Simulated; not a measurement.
# ClH₃N₂OW: one molecule under many settings, part 2 of 2

Gaussian basis; the settings change from run to run. Earlier steps stand in the parts before.

## Step 7: B97/def2-mTZVPP

This run has charge -1, multiplicity 2.

File in.yaml:

```yaml
crystal:
  periodic: [false, false, false]
  atoms:
    - {symbol: N, position_ang: [-0.755409, 1.273855, 0.372460]}
    - {symbol: W, position_ang: [0.235227, 0.000410, -0.291228]}
    - {symbol: N, position_ang: [1.198359, -0.762938, 0.944085]}
    - {symbol: O, position_ang: [-0.902124, -1.324660, -1.021994]}
    - {symbol: Cl, position_ang: [1.647745, 0.934706, -1.833006]}
    - {symbol: H, position_ang: [-1.084333, 1.876318, 1.111173]}
    - {symbol: H, position_ang: [1.578189, -0.923145, 1.863264]}
    - {symbol: H, position_ang: [-1.825457, -1.131746, -1.200553]}
basis:
  gaussian: {orbitals: def2-mTZVPP}
total_charge: -1
magnetization: {spin_polarized: true, initial_magnetization: 1}
hamiltonian: {xc: {name: B97}}
output: {forces: true}
```

Command:

```bash
$ dft run in.yaml --threads 4 --pin off --events-out ev --progress --plain --max-ram 10444MiB
```

The log of the run:

```text
Functional definition: B97
  name "B97"
  cite "Becke, J. Chem. Phys. 107, 8554 (1997) doi:10.1063/1.475007"
  parameter cx = 0.1943
  parameter cx0 = 0.8094
  parameter cx1 = 0.5073
  parameter cx2 = 0.7481
  parameter css0 = 0.1737
  parameter css1 = 2.3487
  parameter css2 = -2.4868
  parameter cos0 = 0.9454
  parameter cos1 = 0.7471
  parameter cos2 = -4.5961
  exchange = spin_sum(e_x_unif_s*poly(b97_u_x, cx0, cx1, cx2)) + cx*exact_x
  correlation = spin_sum(e_c_pw_same_spin*poly(b97_u_same, css0, css1, css2))
      + integral(e_c_pw_opposite_spin*poly(b97_u_opposite, cos0, cos1, cos2))
1275 factors; their error is unknown
mean field evaluation 1: about -19412.3745 eV, gradient 6.1e1 eV
mean field evaluation 2: about -19313.3172 eV, gradient 1.6e2 eV
mean field evaluation 4: about -19425.0116 eV, gradient 1.7e1 eV
mean field evaluation 8: about -19426.3016 eV, gradient 3.4e-1 eV
mean field evaluation 16: about -19426.3704 eV, gradient 5.3e-3 eV
mean field evaluation 32: about -19426.3002 eV, gradient 1.1e0 eV
mean field -19426.37041110 eV, -713.9059449411 hartree, gradient 2.6e-5 eV, S^2 0.753733; 4 other end points of the search recorded, 0 dependent functions left out
the calculation of the forces begins
reference -19426.37043508 eV, -713.9059458224 hartree; 29, 28 occupied and 121, 122 virtual orbitals, 1275 factors
Total energy: -19426.37043508 eV, -713.9059458224 hartree
Atom 0 at    -0.755409     1.273855     0.372460 Å, force    -2.086594     2.379631     0.642006 eV/Å
Atom 1 at     0.235227     0.000410    -0.291228 Å, force     0.895118     1.397534     1.358629 eV/Å
Atom 2 at     1.198359    -0.762938     0.944085 Å, force     1.884370    -1.855567     1.892873 eV/Å
Atom 3 at    -0.902124    -1.324660    -1.021994 Å, force    -2.238505    -2.701505    -1.974880 eV/Å
Atom 4 at     1.647745     0.934706    -1.833006 Å, force     1.351023     0.770571    -1.947759 eV/Å
Atom 5 at    -1.084333     1.876318     1.111173 Å, force     0.032753    -0.039806    -0.037497 eV/Å
Atom 6 at     1.578189    -0.923145     1.863264 Å, force    -0.010241     0.012091    -0.067862 eV/Å
Atom 7 at    -1.825457    -1.131746    -1.200553 Å, force     0.172075     0.037050     0.134490 eV/Å
Dipole moment:    -0.401912     0.018060     0.352201 e Å
```

It took 11 s on 4 threads of Arm Neoverse V2, shared host; peak memory 0.65 GiB.

Largest force 4.026 eV/Å, ⟨S²⟩ 0.754.

## Step 8: B97M-V/ANO-RCC-VTZP

This run has finite nuclei, high accuracy.

in.yaml: that of step 7 with these lines changed.

```diff
@@ -12,6 +12,4 @@
 basis:
-  gaussian: {orbitals: def2-mTZVPP}
-total_charge: -1
-magnetization: {spin_polarized: true, initial_magnetization: 1}
-hamiltonian: {xc: {name: B97}}
-output: {forces: true}
+  gaussian: {orbitals: ANO-RCC-VTZP, nuclear_model: gaussian}
+hamiltonian: {xc: {name: B97M-V}}
+accuracy: high
```

The command is unchanged.

The log of the run:

```text
Functional definition: B97M-V
  name "B97M-V"
  cite "Mardirossian & Head-Gordon, J. Chem. Phys. 142, 074111 (2015) doi:10.1063/1.4907719"
  cite "Becke, J. Chem. Phys. 107, 8554 (1997) doi:10.1063/1.475007"
  cite "Vydrov & Van Voorhis, J. Chem. Phys. 133, 244103 (2010) doi:10.1063/1.3521275"
  # Of w^i u^j: cxij and so on, Table III.
  parameter cx00 = 1.000
  parameter cx01 = 1.308
  parameter cx02 = 1.901
  parameter cx10 = 0.416
  parameter cx11 = 3.070
  parameter css00 = 1.000
  parameter css02 = -1.855
  parameter css10 = -5.668
  parameter css32 = -20.497
  parameter css42 = -20.364
  parameter cos00 = 1.000
  parameter cos01 = 1.573
  parameter cos03 = -6.298
  parameter cos10 = 2.535
  parameter cos32 = -6.427
  parameter b = 6.0
  parameter c = 0.01
  gx(w, u) = cx00 + cx01*u + cx02*u^2 + (cx10 + cx11*u)*w
  gss(w, u) = css00 + css02*u^2 + css10*w + (css32*w^3 + css42*w^4)*u^2
  gos(w, u) = cos00 + cos01*u + cos03*u^3 + cos10*w + cos32*w^3*u^2
  exchange = spin_sum(e_x_unif_s*gx(b97_w, b97_u_x))
  correlation = spin_sum(e_c_pw_mod_same_spin*gss(b97_w, b97_u_same))
      + integral(e_c_pw_mod_opposite_spin*gos(b97_w_opposite, b97_u_opposite)) + vv10(b, c)
5003 factors; integrals over basis functions are off by at most 5.8e-9 eV
mean field evaluation 1: about -456816.7660 eV, gradient 1.3e2 eV
mean field evaluation 2: about -456568.9322 eV, gradient 3.9e2 eV
mean field evaluation 4: about -456841.6146 eV, gradient 3.7e1 eV
mean field evaluation 8: about -456843.6222 eV, gradient 1.6e0 eV
mean field evaluation 16: about -456843.6292 eV, gradient 3.5e-3 eV
mean field -456843.62922616 eV, -16788.6937143277 hartree, gradient 2.2e-8 eV, S^2 0.000000; 0 other end points of the search recorded, 0 dependent functions left out
reference -456843.62923853 eV, -16788.6937147822 hartree; 58, 58 occupied and 212, 212 virtual orbitals, 5003 factors
Total energy: -456843.62923853 eV, -16788.6937147822 hartree
Relativity: scalar
```

Run time: 3.5 min. Hardware: 4 threads of Arm Neoverse V2, shared host; peak memory 2.9 GiB.

## Step 9: r2SCAN50/def2-SVPD

Set apart from the defaults: atoms shaken by 0.15 Å, D4 dispersion, high accuracy, the search for lower states set to light.

File in.yaml:

```yaml
crystal:
  periodic: [false, false, false]
  atoms:
    - {symbol: N, position_ang: [-0.756034, 1.565702, 0.333520]}
    - {symbol: W, position_ang: [0.180267, 0.265606, -0.484259]}
    - {symbol: N, position_ang: [1.215206, -0.618447, 0.904781]}
    - {symbol: O, position_ang: [-0.853224, -1.223682, -0.878315]}
    - {symbol: Cl, position_ang: [1.893888, 1.066367, -1.931287]}
    - {symbol: H, position_ang: [-0.895593, 1.949556, 1.159826]}
    - {symbol: H, position_ang: [1.646742, -1.037754, 1.793383]}
    - {symbol: H, position_ang: [-1.704208, -0.945098, -0.860443]}
basis:
  gaussian: {orbitals: def2-SVPD}
hamiltonian: {xc: {name: r2SCAN50}, dispersion: d4}
accuracy: high
scf: {lower_state_search: light}
output: {forces: true}
```

Same command.

The log of the run:

```text
Functional definition: r2SCAN50
  name "r2SCAN50"
  cite "Bursch, Neugebauer, Ehlert & Grimme, J. Chem. Phys. 156, 134105 (2022) doi:10.1063/5.0086040"
  cite "Furness, Kaplan, Ning, Perdew & Sun, J. Phys. Chem. Lett. 11, 8208 (2020) doi:10.1021/acs.jpclett.0c02405"
  cite "Furness, Kaplan, Ning, Perdew & Sun, J. Phys. Chem. Lett. 11, 9248 (2020) doi:10.1021/acs.jpclett.0c03077"
  parent r2scan
  parameter a = 0.5
  parameter k0 = 0.174
  parameter k1 = 0.065
  parameter a1 = 4.9479
  exchange = (1 - a)*r2scan_x(k0 = k0, k1 = k1, a1 = a1) + a*exact_x
  correlation = r2scan_c
3017 factors; integrals over basis functions are off by at most 3.6e-9 eV
mean field evaluation 1: about -19392.5720 eV, gradient 9.2e1 eV
mean field evaluation 2: about -19264.8203 eV, gradient 2.5e2 eV
mean field evaluation 4: about -19409.0517 eV, gradient 2.1e1 eV
mean field evaluation 8: about -19409.9874 eV, gradient 9.9e-1 eV
mean field evaluation 16: about -19410.3816 eV, gradient 1.7e-2 eV
mean field evaluation 32: about -19410.3816 eV, gradient 5.8e-7 eV
mean field -19410.38156792 eV, -713.3183657918 hartree, gradient 6.9e-8 eV, S^2 0.000000; 0 other end points of the search recorded, 0 dependent functions left out
the calculation of the forces begins
reference -19410.38156873 eV, -713.3183658216 hartree; 28, 28 occupied and 121, 121 virtual orbitals, 3017 factors
Total energy: -19410.45271760 eV, -713.3209804943 hartree
Atom 0 at    -0.756034     1.565702     0.333520 Å, force     2.275519    -4.953665    -7.016055 eV/Å
Atom 1 at     0.180267     0.265606    -0.484259 Å, force     5.812073    -1.168483     9.114379 eV/Å
Atom 2 at     1.215206    -0.618447     0.904781 Å, force    -2.753706     2.679983    -4.063663 eV/Å
Atom 3 at    -0.853224    -1.223682    -0.878315 Å, force     2.520270    -0.589847    -0.911026 eV/Å
Atom 4 at     1.893888     1.066367    -1.931287 Å, force    -1.193311    -0.235385     0.400913 eV/Å
Atom 5 at    -0.895593     1.949556     1.159826 Å, force    -0.936374     2.428588     4.784884 eV/Å
Atom 6 at     1.646742    -1.037754     1.793383 Å, force    -1.297436     1.378095    -2.165342 eV/Å
Atom 7 at    -1.704208    -0.945098    -0.860443 Å, force    -4.427036     0.460713    -0.144092 eV/Å
Dipole moment:    -0.529081    -0.042546     0.309128 e Å
```

It took 17 s on 4 threads of Arm Neoverse V2, shared host; peak memory 0.85 GiB.

Largest force 10.873 eV/Å, dipole 2.95 D.

## Step 10: BLYP/def2-SVP

Options: D3(BJ) dispersion.

File in.yaml:

```yaml
crystal:
  periodic: [false, false, false]
  atoms:
    - {symbol: N, position_ang: [-0.755409, 1.273855, 0.372460]}
    - {symbol: W, position_ang: [0.235227, 0.000410, -0.291228]}
    - {symbol: N, position_ang: [1.198359, -0.762938, 0.944085]}
    - {symbol: O, position_ang: [-0.902124, -1.324660, -1.021994]}
    - {symbol: Cl, position_ang: [1.647745, 0.934706, -1.833006]}
    - {symbol: H, position_ang: [-1.084333, 1.876318, 1.111173]}
    - {symbol: H, position_ang: [1.578189, -0.923145, 1.863264]}
    - {symbol: H, position_ang: [-1.825457, -1.131746, -1.200553]}
basis:
  gaussian: {orbitals: def2-SVP}
hamiltonian: {xc: {name: BLYP}, dispersion: d3bj}
```

Same command.

The log of the run:

```text
Functional definition: BLYP
  name "BLYP"
  cite "Becke, Phys. Rev. A 38, 3098 (1988) doi:10.1103/PhysRevA.38.3098"
  cite "Lee, Yang & Parr, Phys. Rev. B 37, 785 (1988) doi:10.1103/PhysRevB.37.785"
  parameter beta = 0.0042
  parameter a = 0.04918
  parameter b = 0.132
  parameter c = 0.2533
  parameter d = 0.349
  exchange = b88_x(beta = beta)
  correlation = lyp_c(a = a, b = b, c = c, d = d)
1163 factors; their error is unknown
mean field evaluation 1: about -19390.7233 eV, gradient 1.2e2 eV
mean field evaluation 2: about -19138.7176 eV, gradient 3.0e2 eV
mean field evaluation 4: about -19415.6124 eV, gradient 3.9e1 eV
mean field evaluation 8: about -19419.0968 eV, gradient 3.3e0 eV
mean field evaluation 16: about -19419.0613 eV, gradient 1.9e-3 eV
mean field -19419.06130144 eV, -713.6373401155 hartree, gradient 1.1e-5 eV, S^2 0.000000; 0 other end points of the search recorded, 0 dependent functions left out
reference -19419.06170710 eV, -713.6373550231 hartree; 28, 28 occupied and 79, 79 virtual orbitals, 1163 factors
Total energy: -19419.53625096 eV, -713.6547941882 hartree
```

Run time: 0.85 s. Hardware: 4 threads of Arm Neoverse V2, shared host.

## Step 11: All runs side by side

```tsv
level	charge	multiplicity	geometry	functions	energy (eV)	time
rPW86-PBE/def2-TZVPD	-1	2	shaken	230	-19454.280	47 s
CAM-B3LYP/def2-mTZVPP	0	1	relaxed	150	-19426.793	7.5 s
B97M-V/def2-SVP	0	3	shaken, point charge	107	-19405.991	54 s
MP2/def2-SVP	0	1	relaxed	107	-19380.981	1.6 s
BHLYP/def2-TZVPD	0	1	relaxed	230	-19424.094	3.4 s
B97/def2-mTZVPP	-1	2	relaxed	150	-19426.370	11 s
B97M-V/ANO-RCC-VTZP	0	1	relaxed	270	-456843.629	3.5 min
r2SCAN50/def2-SVPD	0	1	shaken	149	-19410.453	17 s
BLYP/def2-SVP	0	1	relaxed	107	-19419.536	0.85 s
```

## Step 12: Summary of results

This closing draws on all 2 parts.

| quantity | value |
| --- | --- |
| runs | 9 |
| quickest | BLYP/def2-SVP, 0.85 s |
| slowest | B97M-V/ANO-RCC-VTZP, 3.5 min |
| spread of total energies, same state and geometry | 437462.6 eV |
| dipole, same state and geometry | 2.67 to 2.84 D |

What this shows: Run time spans a factor of 250, from BLYP/def2-SVP to B97M-V/ANO-RCC-VTZP. The jobs differ in tasks and options as well as level. The totals spread over 437463 eV; they can't be compared across methods or bases. Some of these runs are scalar-relativistic and others not, which shifts the totals of all-electron atoms past neon by eV; core potentials, where a basis has them, take the core out of the total altogether. At the PBE0-D4/def2-TZVP geometry and in the same state, runs without warnings or point charges leave forces up to 0.67 eV/Å (BHLYP/def2-TZVPD), against 10.9 eV/Å where the atoms were moved.
